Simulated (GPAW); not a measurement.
Wanted: an ASE script for a GPAW 26.7.0 run.

```
Task                : band structure
Functional          : PBEsol
Potentials or basis : PAW data sets generated in the run's folder for this functional
Cutoff              : 600 eV
Basis               : pw
k mesh              : 8 × 8 × 5
Occupations         : fermi-dirac, width 0.05 eV
Spin                : collinear spin, ferromagnetic start
Starting moments    : [0.6, 2.0] μB
Maxiter             : 150
Band path           : GMKGALHA,LM,KH
Band points         : 80
```

CoIr:

```xyz
2
Lattice="2.6746 0.0000 0.0000 -1.3373 2.3163 0.0000 0.0000 0.0000 4.1025" Properties=species:S:1:pos:R:3 pbc="T T T"
Ir    1.3373    0.7721    2.0513
Co    0.0000    0.0000    0.0000
```

The cell comes from a database or a generator and needn't be the stable form of this composition.

The input as run:

run.py

```python
from ase import Atoms
from ase.dft.bandgap import bandgap
from ase.io import write
from ase.units import GPa
from gpaw import GPAW, PW, setup_paths

setup_paths.insert(0, '.')

atoms = Atoms(['Ir', 'Co'],
              cell=[[2.6746398389, 0.0, 0.0],
                    [-1.3373199195, 2.3163060465, 0.0],
                    [0.0, 0.0, 4.102521]],
              scaled_positions=[[0.6666666667, 0.3333333333, 0.5],
                                [0.0, 0.0, 0.0]],
              pbc=True)
atoms.set_initial_magnetic_moments([0.6, 2.0])

calc = GPAW(mode=PW(600),
            xc='PBEsol',
            kpts={'size': (8, 8, 5), 'gamma': True},
            occupations={'name': 'fermi-dirac', 'width': 0.05},
            nbands=24,
            convergence={'density': 1e-05, 'energy': 1e-05},
            maxiter=150,
            txt='gpaw.txt')
atoms.calc = calc
energy = atoms.get_potential_energy()
forces = atoms.get_forces()
stress = atoms.get_stress()
calc.write('gs.gpw')
write('result.traj', atoms)
print(f'Energy: {energy:.6f} eV')
print('Forces (eV/A):')
print(forces.round(4))
print('Stress (GPa):', (stress / GPa).round(3))
print('Moments:', calc.get_magnetic_moments().round(3))
print('Fermi level:', round(calc.get_fermi_level(), 4), 'eV')
print(f'Gap: {bandgap(calc)[0]:.4f} eV, direct: {bandgap(calc, direct=True)[0]:.4f} eV')

path = atoms.cell.bandpath('GMKGALHA,LM,KH', npoints=80, eps=1e-4)
bs_calc = calc.fixed_density(kpts=path, symmetry='off', nbands=34,
                             convergence={'bands': 'CBM+6.0', 'eigenstates': 1e-6}, txt='bands.txt')
bs = bs_calc.band_structure()
bs.write('bs.json')
print(f'Gap on the path: {bandgap(bs_calc)[0]:.4f} eV')
```

Potentials or basis: PAW data sets generated in the run's folder for this functional, pw.

Command:

```console
$ gpaw-setup -f PBEsol Co Ir
$ OMP_NUM_THREADS=1 python run.py
```

It gave:

```yaml
Pressure: -5.9 GPa
Band_gap_along_the_path: none (metal or under the smearing width)
Net_moment: 1.81 μB per cell
Site_moments: Ir +0.26; Co +1.58 μB
```

Caveat: spin-orbit coupling is left out, which moves the levels of the heavy elements.

Run time: 61 s on 1 thread of Arm Neoverse V2 (shared host), peak memory 0.27 GiB.
